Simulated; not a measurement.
# GePHCl (quartet): wB97M-V, B2PLYP, RPA-PBE over vertical spin and charge gaps and displaced geometries, cc-pVDZ

Aim: run GePHCl (quartet) with these functionals over vertical spin and charge gaps and displaced geometries, and hold them against the top wave-function level at the same points.

Program: an electronic-structure code, Gaussian basis. Level of theory: cc-pVDZ, all electrons in the functionals, frozen cores in the correlation of double hybrids and RPA. These are calculated values, not measurements.

To be run: wB97M-V, B2PLYP, RPA-PBE, at charge 0, quartet; charge 0, doublet; charge 0, sextet; charge 1, triplet; charge 1, quintet; displaced geometry v1; displaced geometry v2.

30 further runs of the same task are left out: 6 for a known fault of the program, 13 that didn't finish, 11 set aside as unsound or not needed. Runs told in other sessions of the task aren't counted.

## Step 1: The system

The geometry is a PBE0/def2-TZVP stationary point (not a proven minimum). No spin-orbit coupling is included. The filled d shell of Ge may be among the frozen orbitals whatever the setting's name suggests.

4 atoms, charge 0, spin multiplicity 4.

Atoms are counted from 1 here; the program's logs count them from 0.

Bond lengths: Cl1–Ge2 2.178 Å, Ge2–P3 2.397 Å, P3–H4 1.428 Å. Angles: Cl1–Ge2–P3 108.9°, Ge2–P3–H4 97.2°.

Geometry (Å):

```xyz
4

Cl    0.0151   -0.7249    1.7328
Ge    0.0102    0.6380    0.0335
P    -0.0841   -0.6454   -1.9884
H     1.3179   -0.6517   -2.2612
```

No dispersion term is added; wB97M-V holds VV10 nonlocal correlation.

The geometry shown and the zero of energy belong to the point charge 0, quartet. The yardstick, UCCSDT(Q), and other wave-function levels (R restricted, U unrestricted, valence and pair active spaces) come from earlier runs.

## Step 2: wB97M-V, charge 0, quartet

in.yaml reads:

```yaml
crystal:
  periodic: [false, false, false]
  atoms:
    - {symbol: Cl, position_ang: [0.015099, -0.724902, 1.732758]}
    - {symbol: Ge, position_ang: [0.010213, 0.638031, 0.033528]}
    - {symbol: P, position_ang: [-0.084120, -0.645378, -1.988387]}
    - {symbol: H, position_ang: [1.317890, -0.651656, -2.261202]}
basis:
  gaussian: {orbitals: cc-pVDZ}
magnetization: {spin_polarized: true, initial_magnetization: 3}
hamiltonian: {xc: {name: wB97M-V}}
output: {forces: true, orbitals: {seedname: orbitals}}
```

Started as:

```
> dft run in.yaml --threads 1 --pin off --events-out ev --progress --plain --max-ram 2393MiB
```

The log of the run, shortened:

```text
Functional definition: wB97M-V
  name "wB97M-V"
  cite "Mardirossian & Head-Gordon, J. Chem. Phys. 144, 214110 (2016) doi:10.1063/1.4952647"
  cite "Becke, J. Chem. Phys. 107, 8554 (1997) doi:10.1063/1.475007"
  cite "Vydrov & Van Voorhis, J. Chem. Phys. 133, 244103 (2010) doi:10.1063/1.3521275"
  # Of w^i u^j: cxij and so on, Table III.
[...]
  gx(w, u) = 1 - cx + cx01*u + cx10*w
  gss(w, u) = css00 + css04*u^4 + css10*w + css20*w^2 + css43*w^4*u^3
  gos(w, u) = cos00 + cos10*w + (cos20 + cos21*u)*w^2 + (cos60 + cos61*u)*w^6
[...]
      + integral(e_c_pw_mod_opposite_spin*gos(b97_w_opposite, b97_u_opposite)) + vv10(b, c)
761 factors; integrals over basis functions are off by at most 8.9e-4 eV
193 factors; integrals over basis functions are off by at most 1.2e-5 eV
[...]
mean field -78339.21173347 eV, -2878.9129309801 hartree, gradient 5.4e-5 eV, S^2 3.760547; 0 other end points of the search recorded, 0 dependent functions left out
[...]
reference -78339.21176592 eV, -2878.9129321726 hartree; 34, 31 occupied and 34, 37 virtual orbitals, 761 factors
Total energy: -78339.21176592 eV, -2878.9129321726 hartree
Atom 0 at     0.015099    -0.724902     1.732758 Å, force     0.001770    -0.199326     0.212451 eV/Å
Atom 1 at     0.010213     0.638031     0.033528 Å, force     0.029590     0.322148    -0.061198 eV/Å
Atom 2 at    -0.084120    -0.645378    -1.988387 Å, force    -0.220610    -0.141398    -0.150874 eV/Å
Atom 3 at     1.317890    -0.651656    -2.261202 Å, force     0.189250     0.018577    -0.000379 eV/Å
Dipole moment:     0.102089     0.145752    -0.508092 e Å
```

Run time: 20 s. Hardware: 1 thread of Arm Neoverse V2, shared host; peak memory 0.33 GiB.

From the report: ⟨S²⟩ of the determinant 3.761 (pure quartet: 3.75).

## Step 3: wB97M-V, charge 0, doublet

Changes to in.yaml since step 2:

```diff
@@ -9,4 +9,4 @@
   gaussian: {orbitals: cc-pVDZ}
-magnetization: {spin_polarized: true, initial_magnetization: 3}
+magnetization: {spin_polarized: true, initial_magnetization: 1}
 hamiltonian: {xc: {name: wB97M-V}}
-output: {forces: true, orbitals: {seedname: orbitals}}
+output: {orbitals: {seedname: orbitals}}
```

Same command.

The log of the run, shortened:

```text
Functional definition: wB97M-V
  name "wB97M-V"
  cite "Mardirossian & Head-Gordon, J. Chem. Phys. 144, 214110 (2016) doi:10.1063/1.4952647"
  cite "Becke, J. Chem. Phys. 107, 8554 (1997) doi:10.1063/1.475007"
  cite "Vydrov & Van Voorhis, J. Chem. Phys. 133, 244103 (2010) doi:10.1063/1.3521275"
  # Of w^i u^j: cxij and so on, Table III.
[...]
  gx(w, u) = 1 - cx + cx01*u + cx10*w
  gss(w, u) = css00 + css04*u^4 + css10*w + css20*w^2 + css43*w^4*u^3
  gos(w, u) = cos00 + cos10*w + (cos20 + cos21*u)*w^2 + (cos60 + cos61*u)*w^6
[...]
      + integral(e_c_pw_mod_opposite_spin*gos(b97_w_opposite, b97_u_opposite)) + vv10(b, c)
761 factors; integrals over basis functions are off by at most 8.9e-4 eV
193 factors; integrals over basis functions are off by at most 1.2e-5 eV
[...]
mean field -78340.68354569 eV, -2878.9670190818 hartree, gradient 4.1e-5 eV, S^2 0.754425; 4 other end points of the search recorded, 0 dependent functions left out
reference -78340.68357861 eV, -2878.9670202915 hartree; 33, 32 occupied and 35, 36 virtual orbitals, 761 factors
Total energy: -78340.68357861 eV, -2878.9670202915 hartree
```

Wall time 26 s (1 thread of Arm Neoverse V2, shared host); peak memory 0.33 GiB.

From the report: ⟨S²⟩ of the determinant 0.754 (pure doublet: 0.75).

From charge 0, quartet: -142.0 kJ/mol.

## Step 4: wB97M-V, charge 0, sextet

Changes to in.yaml since step 3:

```diff
@@ -9,3 +9,3 @@
   gaussian: {orbitals: cc-pVDZ}
-magnetization: {spin_polarized: true, initial_magnetization: 1}
+magnetization: {spin_polarized: true, initial_magnetization: 5}
 hamiltonian: {xc: {name: wB97M-V}}
```

The command is unchanged.

The log of the run, shortened:

```text
Functional definition: wB97M-V
  name "wB97M-V"
  cite "Mardirossian & Head-Gordon, J. Chem. Phys. 144, 214110 (2016) doi:10.1063/1.4952647"
  cite "Becke, J. Chem. Phys. 107, 8554 (1997) doi:10.1063/1.475007"
  cite "Vydrov & Van Voorhis, J. Chem. Phys. 133, 244103 (2010) doi:10.1063/1.3521275"
  # Of w^i u^j: cxij and so on, Table III.
[...]
  gx(w, u) = 1 - cx + cx01*u + cx10*w
  gss(w, u) = css00 + css04*u^4 + css10*w + css20*w^2 + css43*w^4*u^3
  gos(w, u) = cos00 + cos10*w + (cos20 + cos21*u)*w^2 + (cos60 + cos61*u)*w^6
[...]
      + integral(e_c_pw_mod_opposite_spin*gos(b97_w_opposite, b97_u_opposite)) + vv10(b, c)
761 factors; integrals over basis functions are off by at most 8.9e-4 eV
193 factors; integrals over basis functions are off by at most 1.2e-5 eV
[...]
mean field -78332.70458422 eV, -2878.6737976559 hartree, gradient 2.2e-5 eV, S^2 8.755546; 6 other end points of the search recorded, 0 dependent functions left out
reference -78332.70461575 eV, -2878.6737988147 hartree; 35, 30 occupied and 33, 38 virtual orbitals, 761 factors
Total energy: -78332.70461575 eV, -2878.6737988147 hartree
```

Run time: 38 s. Hardware: 1 thread of Arm Neoverse V2, shared host; peak memory 0.35 GiB.

From the report: ⟨S²⟩ of the determinant 8.756 (pure sextet: 8.75).

From charge 0, quartet: +627.8 kJ/mol.

## Step 5: wB97M-V, charge 1, triplet

Changes to in.yaml since step 4:

```diff
@@ -9,4 +9,5 @@
   gaussian: {orbitals: cc-pVDZ}
-magnetization: {spin_polarized: true, initial_magnetization: 5}
+total_charge: 1
+magnetization: {spin_polarized: true, initial_magnetization: 2}
 hamiltonian: {xc: {name: wB97M-V}}
-output: {orbitals: {seedname: orbitals}}
+output: {forces: true, orbitals: {seedname: orbitals}}
```

Same command.

The log of the run, shortened:

```text
Functional definition: wB97M-V
  name "wB97M-V"
  cite "Mardirossian & Head-Gordon, J. Chem. Phys. 144, 214110 (2016) doi:10.1063/1.4952647"
  cite "Becke, J. Chem. Phys. 107, 8554 (1997) doi:10.1063/1.475007"
  cite "Vydrov & Van Voorhis, J. Chem. Phys. 133, 244103 (2010) doi:10.1063/1.3521275"
  # Of w^i u^j: cxij and so on, Table III.
[...]
  gx(w, u) = 1 - cx + cx01*u + cx10*w
  gss(w, u) = css00 + css04*u^4 + css10*w + css20*w^2 + css43*w^4*u^3
  gos(w, u) = cos00 + cos10*w + (cos20 + cos21*u)*w^2 + (cos60 + cos61*u)*w^6
[...]
      + integral(e_c_pw_mod_opposite_spin*gos(b97_w_opposite, b97_u_opposite)) + vv10(b, c)
761 factors; integrals over basis functions are off by at most 8.9e-4 eV
193 factors; integrals over basis functions are off by at most 1.2e-5 eV
[...]
mean field -78332.16489901 eV, -2878.6539645904 hartree, gradient 4.1e-5 eV, S^2 2.015569; 0 other end points of the search recorded, 0 dependent functions left out
[...]
reference -78332.16493266 eV, -2878.6539658269 hartree; 33, 31 occupied and 35, 37 virtual orbitals, 761 factors
Total energy: -78332.16493266 eV, -2878.6539658269 hartree
Atom 0 at     0.015099    -0.724902     1.732758 Å, force    -0.047430     0.754952    -1.098568 eV/Å
Atom 1 at     0.010213     0.638031     0.033528 Å, force     0.202996    -0.370967     1.503105 eV/Å
Atom 2 at    -0.084120    -0.645378    -1.988387 Å, force    -0.349120    -0.543158    -0.510351 eV/Å
Atom 3 at     1.317890    -0.651656    -2.261202 Å, force     0.193554     0.159174     0.105814 eV/Å
Dipole moment:     0.120319     0.226480    -0.718005 e Å
```

It took 20 s on 1 thread of Arm Neoverse V2, shared host; peak memory 0.33 GiB.

From the report: ⟨S²⟩ of the determinant 2.016 (pure triplet: 2.00).

From charge 0, quartet: +679.9 kJ/mol.

## Step 6: wB97M-V, charge 1, quintet

Changes to in.yaml since step 5:

```diff
@@ -10,3 +10,3 @@
 total_charge: 1
-magnetization: {spin_polarized: true, initial_magnetization: 2}
+magnetization: {spin_polarized: true, initial_magnetization: 4}
 hamiltonian: {xc: {name: wB97M-V}}
```

The command is unchanged.

The log of the run, shortened:

```text
Functional definition: wB97M-V
  name "wB97M-V"
  cite "Mardirossian & Head-Gordon, J. Chem. Phys. 144, 214110 (2016) doi:10.1063/1.4952647"
  cite "Becke, J. Chem. Phys. 107, 8554 (1997) doi:10.1063/1.475007"
  cite "Vydrov & Van Voorhis, J. Chem. Phys. 133, 244103 (2010) doi:10.1063/1.3521275"
  # Of w^i u^j: cxij and so on, Table III.
[...]
  gx(w, u) = 1 - cx + cx01*u + cx10*w
  gss(w, u) = css00 + css04*u^4 + css10*w + css20*w^2 + css43*w^4*u^3
  gos(w, u) = cos00 + cos10*w + (cos20 + cos21*u)*w^2 + (cos60 + cos61*u)*w^6
[...]
      + integral(e_c_pw_mod_opposite_spin*gos(b97_w_opposite, b97_u_opposite)) + vv10(b, c)
761 factors; integrals over basis functions are off by at most 8.9e-4 eV
193 factors; integrals over basis functions are off by at most 1.2e-5 eV
[...]
mean field -78328.44898829 eV, -2878.5174073900 hartree, gradient 1.3e-6 eV, S^2 6.007296; 4 other end points of the search recorded, 0 dependent functions left out
[...]
reference -78328.44902104 eV, -2878.5174085936 hartree; 34, 30 occupied and 34, 38 virtual orbitals, 761 factors
Total energy: -78328.44902104 eV, -2878.5174085936 hartree
Atom 0 at     0.015099    -0.724902     1.732758 Å, force     0.107434     0.062825    -0.220772 eV/Å
Atom 1 at     0.010213     0.638031     0.033528 Å, force    -0.695184     0.319276     0.809855 eV/Å
Atom 2 at    -0.084120    -0.645378    -1.988387 Å, force     0.634004     0.286090     0.158198 eV/Å
Atom 3 at     1.317890    -0.651656    -2.261202 Å, force    -0.046254    -0.668191    -0.747282 eV/Å
Dipole moment:     0.084879    -0.106226    -1.046089 e Å
```

Run time: 36 s. Hardware: 1 thread of Arm Neoverse V2, shared host; peak memory 0.33 GiB.

From the report: ⟨S²⟩ of the determinant 6.007 (pure quintet: 6.00).

From charge 0, quartet: +1038.4 kJ/mol.

## Step 7: wB97M-V, displaced geometry v1

in.yaml reads:

```yaml
crystal:
  periodic: [false, false, false]
  atoms:
    - {symbol: Cl, position_ang: [0.005510, -0.725935, 1.750603]}
    - {symbol: Ge, position_ang: [-0.000210, 0.620856, 0.040220]}
    - {symbol: P, position_ang: [-0.046579, -0.603243, -2.024308]}
    - {symbol: H, position_ang: [1.252655, -0.672336, -2.267320]}
basis:
  gaussian: {orbitals: cc-pVDZ}
magnetization: {spin_polarized: true, initial_magnetization: 3}
hamiltonian: {xc: {name: wB97M-V}}
output: {forces: true, orbitals: {seedname: orbitals}}
```

Same command.

The log of the run, shortened:

```text
Functional definition: wB97M-V
  name "wB97M-V"
  cite "Mardirossian & Head-Gordon, J. Chem. Phys. 144, 214110 (2016) doi:10.1063/1.4952647"
  cite "Becke, J. Chem. Phys. 107, 8554 (1997) doi:10.1063/1.475007"
  cite "Vydrov & Van Voorhis, J. Chem. Phys. 133, 244103 (2010) doi:10.1063/1.3521275"
  # Of w^i u^j: cxij and so on, Table III.
[...]
  gx(w, u) = 1 - cx + cx01*u + cx10*w
  gss(w, u) = css00 + css04*u^4 + css10*w + css20*w^2 + css43*w^4*u^3
  gos(w, u) = cos00 + cos10*w + (cos20 + cos21*u)*w^2 + (cos60 + cos61*u)*w^6
[...]
      + integral(e_c_pw_mod_opposite_spin*gos(b97_w_opposite, b97_u_opposite)) + vv10(b, c)
759 factors; integrals over basis functions are off by at most 1.0e-3 eV
192 factors; integrals over basis functions are off by at most 1.2e-5 eV
[...]
mean field -78339.04594004 eV, -2878.9068381841 hartree, gradient 5.7e-5 eV, S^2 3.760675; 0 other end points of the search recorded, 0 dependent functions left out
[...]
reference -78339.04597241 eV, -2878.9068393735 hartree; 34, 31 occupied and 34, 37 virtual orbitals, 759 factors
Total energy: -78339.04597241 eV, -2878.9068393735 hartree
Atom 0 at     0.005510    -0.725935     1.750603 Å, force    -0.014952    -0.228767     0.197131 eV/Å
Atom 1 at    -0.000210     0.620856     0.040220 Å, force     0.111718     0.354835    -0.100425 eV/Å
Atom 2 at    -0.046579    -0.603243    -2.024308 Å, force    -3.094527    -0.069834     0.334248 eV/Å
Atom 3 at     1.252655    -0.672336    -2.267320 Å, force     2.997761    -0.056235    -0.430954 eV/Å
Dipole moment:     0.125836     0.142098    -0.510054 e Å
```

It took 20 s on 1 thread of Arm Neoverse V2, shared host; peak memory 0.33 GiB.

From the report: ⟨S²⟩ of the determinant 3.761 (pure quartet: 3.75).

From charge 0, quartet: +16.0 kJ/mol.

## Step 8: wB97M-V, displaced geometry v2

in.yaml reads:

```yaml
crystal:
  periodic: [false, false, false]
  atoms:
    - {symbol: Cl, position_ang: [0.120151, -0.723356, 1.725836]}
    - {symbol: Ge, position_ang: [-0.049609, 0.647951, 0.038199]}
    - {symbol: P, position_ang: [-0.067321, -0.667882, -1.991896]}
    - {symbol: H, position_ang: [1.417797, -0.729429, -2.246497]}
basis:
  gaussian: {orbitals: cc-pVDZ}
magnetization: {spin_polarized: true, initial_magnetization: 3}
hamiltonian: {xc: {name: wB97M-V}}
output: {forces: true, orbitals: {seedname: orbitals}}
```

Same command.

The log of the run, shortened:

```text
Functional definition: wB97M-V
  name "wB97M-V"
  cite "Mardirossian & Head-Gordon, J. Chem. Phys. 144, 214110 (2016) doi:10.1063/1.4952647"
  cite "Becke, J. Chem. Phys. 107, 8554 (1997) doi:10.1063/1.475007"
  cite "Vydrov & Van Voorhis, J. Chem. Phys. 133, 244103 (2010) doi:10.1063/1.3521275"
  # Of w^i u^j: cxij and so on, Table III.
[...]
  gx(w, u) = 1 - cx + cx01*u + cx10*w
  gss(w, u) = css00 + css04*u^4 + css10*w + css20*w^2 + css43*w^4*u^3
  gos(w, u) = cos00 + cos10*w + (cos20 + cos21*u)*w^2 + (cos60 + cos61*u)*w^6
[...]
      + integral(e_c_pw_mod_opposite_spin*gos(b97_w_opposite, b97_u_opposite)) + vv10(b, c)
759 factors; integrals over basis functions are off by at most 1.3e-3 eV
193 factors; integrals over basis functions are off by at most 1.2e-5 eV
[...]
mean field -78339.16596165 eV, -2878.9112488967 hartree, gradient 5.6e-5 eV, S^2 3.761136; 0 other end points of the search recorded, 0 dependent functions left out
[...]
reference -78339.16599437 eV, -2878.9112500991 hartree; 34, 31 occupied and 34, 37 virtual orbitals, 759 factors
Total energy: -78339.16599437 eV, -2878.9112500991 hartree
Atom 0 at     0.120151    -0.723356     1.725836 Å, force    -0.004973    -0.178901     0.192273 eV/Å
Atom 1 at    -0.049609     0.647951     0.038199 Å, force     0.072240     0.225965    -0.162014 eV/Å
Atom 2 at    -0.067321    -0.667882    -1.991896 Å, force     1.085833    -0.178937    -0.291892 eV/Å
Atom 3 at     1.417797    -0.729429    -2.246497 Å, force    -1.153100     0.131873     0.261633 eV/Å
Dipole moment:     0.061360     0.146739    -0.498393 e Å
```

Run time: 20 s. Hardware: 1 thread of Arm Neoverse V2, shared host; peak memory 0.33 GiB.

From the report: ⟨S²⟩ of the determinant 3.761 (pure quartet: 3.75).

From charge 0, quartet: +4.4 kJ/mol.

## Step 9: B2PLYP, charge 0, quartet

in.yaml reads:

```yaml
crystal:
  periodic: [false, false, false]
  atoms:
    - {symbol: Cl, position_ang: [0.015099, -0.724902, 1.732758]}
    - {symbol: Ge, position_ang: [0.010213, 0.638031, 0.033528]}
    - {symbol: P, position_ang: [-0.084120, -0.645378, -1.988387]}
    - {symbol: H, position_ang: [1.317890, -0.651656, -2.261202]}
basis:
  gaussian: {orbitals: cc-pVDZ}
magnetization: {spin_polarized: true, initial_magnetization: 3}
hamiltonian: {xc: {name: B2PLYP}}
correlation: {electrons: outside_noble_gas}
```

Same command.

The log of the run, shortened:

```text
Functional definition: B2PLYP
  name "B2PLYP"
  cite "Grimme, J. Chem. Phys. 124, 034108 (2006) doi:10.1063/1.2148954"
  cite "Becke, Phys. Rev. A 38, 3098 (1988) doi:10.1103/PhysRevA.38.3098"
  cite "Lee, Yang & Parr, Phys. Rev. B 37, 785 (1988) doi:10.1103/PhysRevB.37.785"
[...]
761 factors; integrals over basis functions are off by at most 8.9e-4 eV
[...]
mean field -78321.97842516 eV, -2878.2796185808 hartree, gradient 4.4e-6 eV, S^2 3.768716; 0 other end points of the search recorded, 0 dependent functions left out
24 core orbitals not correlated: weight in the atoms' cores, before any rotation towards them, 0.999 or more for the frozen orbitals, at most 0.001 for the correlated occupied ones
reference -78321.97856391 eV, -2878.2796236798 hartree; 10, 7 occupied and 34, 37 virtual orbitals, 761 factors
second order -9.83022672 eV of doubles, -0.00000000 eV of singles
Total energy: -78324.63272512 eV, -2878.3771623053 hartree
```

It took 4.4 s on 1 thread of Arm Neoverse V2, shared host.

From the report: ⟨S²⟩ of the determinant 3.769 (pure quartet: 3.75).

## Step 10: B2PLYP, charge 0, doublet

Changes to in.yaml since step 9:

```diff
@@ -9,3 +9,3 @@
   gaussian: {orbitals: cc-pVDZ}
-magnetization: {spin_polarized: true, initial_magnetization: 3}
+magnetization: {spin_polarized: true, initial_magnetization: 1}
 hamiltonian: {xc: {name: B2PLYP}}
```

The command is unchanged.

The log of the run, shortened:

```text
Functional definition: B2PLYP
  name "B2PLYP"
  cite "Grimme, J. Chem. Phys. 124, 034108 (2006) doi:10.1063/1.2148954"
  cite "Becke, Phys. Rev. A 38, 3098 (1988) doi:10.1103/PhysRevA.38.3098"
  cite "Lee, Yang & Parr, Phys. Rev. B 37, 785 (1988) doi:10.1103/PhysRevB.37.785"
[...]
761 factors; integrals over basis functions are off by at most 8.9e-4 eV
[...]
mean field -78323.25781628 eV, -2878.3266353374 hartree, gradient 4.7e-6 eV, S^2 0.759737; 4 other end points of the search recorded, 0 dependent functions left out
24 core orbitals not correlated: weight in the atoms' cores, before any rotation towards them, 0.999 or more for the frozen orbitals, at most 0.001 for the correlated occupied ones
reference -78323.25795440 eV, -2878.3266404130 hartree; 9, 8 occupied and 35, 36 virtual orbitals, 761 factors
second order -10.39291331 eV of doubles, -0.00000000 eV of singles
Total energy: -78326.06404099 eV, -2878.4297621933 hartree
```

Run time: 8 s. Hardware: 1 thread of Arm Neoverse V2, shared host.

From the report: ⟨S²⟩ of the determinant 0.760 (pure doublet: 0.75).

From charge 0, quartet: -138.1 kJ/mol.

## Step 11: B2PLYP, charge 0, sextet

Changes to in.yaml since step 10:

```diff
@@ -9,3 +9,3 @@
   gaussian: {orbitals: cc-pVDZ}
-magnetization: {spin_polarized: true, initial_magnetization: 1}
+magnetization: {spin_polarized: true, initial_magnetization: 5}
 hamiltonian: {xc: {name: B2PLYP}}
```

The command is unchanged.

The log of the run, shortened:

```text
Functional definition: B2PLYP
  name "B2PLYP"
  cite "Grimme, J. Chem. Phys. 124, 034108 (2006) doi:10.1063/1.2148954"
  cite "Becke, Phys. Rev. A 38, 3098 (1988) doi:10.1103/PhysRevA.38.3098"
  cite "Lee, Yang & Parr, Phys. Rev. B 37, 785 (1988) doi:10.1103/PhysRevB.37.785"
[...]
761 factors; integrals over basis functions are off by at most 8.9e-4 eV
[...]
mean field -78315.72052529 eV, -2878.0496450024 hartree, gradient 4.2e-6 eV, S^2 8.761158; 6 other end points of the search recorded, 0 dependent functions left out
24 core orbitals not correlated: weight in the atoms' cores, before any rotation towards them, 0.998 or more for the frozen orbitals, at most 0.001 for the correlated occupied ones
reference -78315.72065968 eV, -2878.0496499413 hartree; 11, 6 occupied and 33, 38 virtual orbitals, 761 factors
second order -9.28917555 eV of doubles, -0.00000000 eV of singles
Total energy: -78318.22873708 eV, -2878.1418200857 hartree
```

Run time: 11 s. Hardware: 1 thread of Arm Neoverse V2, shared host.

From the report: ⟨S²⟩ of the determinant 8.761 (pure sextet: 8.75).

From charge 0, quartet: +617.9 kJ/mol.

## Step 12: B2PLYP, charge 1, triplet

Changes to in.yaml since step 11:

```diff
@@ -9,3 +9,4 @@
   gaussian: {orbitals: cc-pVDZ}
-magnetization: {spin_polarized: true, initial_magnetization: 5}
+total_charge: 1
+magnetization: {spin_polarized: true, initial_magnetization: 2}
 hamiltonian: {xc: {name: B2PLYP}}
```

The command is unchanged.

The log of the run, shortened:

```text
Functional definition: B2PLYP
  name "B2PLYP"
  cite "Grimme, J. Chem. Phys. 124, 034108 (2006) doi:10.1063/1.2148954"
  cite "Becke, Phys. Rev. A 38, 3098 (1988) doi:10.1103/PhysRevA.38.3098"
  cite "Lee, Yang & Parr, Phys. Rev. B 37, 785 (1988) doi:10.1103/PhysRevB.37.785"
[...]
761 factors; integrals over basis functions are off by at most 8.9e-4 eV
[...]
mean field -78315.03992636 eV, -2878.0246334530 hartree, gradient 7.0e-6 eV, S^2 2.027502; 0 other end points of the search recorded, 0 dependent functions left out
24 core orbitals not correlated: weight in the atoms' cores, before any rotation towards them, 0.999 or more for the frozen orbitals, at most 0.001 for the correlated occupied ones
reference -78315.04006750 eV, -2878.0246386400 hartree; 9, 7 occupied and 35, 37 virtual orbitals, 761 factors
second order -9.89342657 eV of doubles, -0.00000000 eV of singles
Total energy: -78317.71129268 eV, -2878.1228043545 hartree
```

Run time: 4.8 s. Hardware: 1 thread of Arm Neoverse V2, shared host.

From the report: ⟨S²⟩ of the determinant 2.028 (pure triplet: 2.00).

From charge 0, quartet: +667.8 kJ/mol.

[end of part 1 of 2]
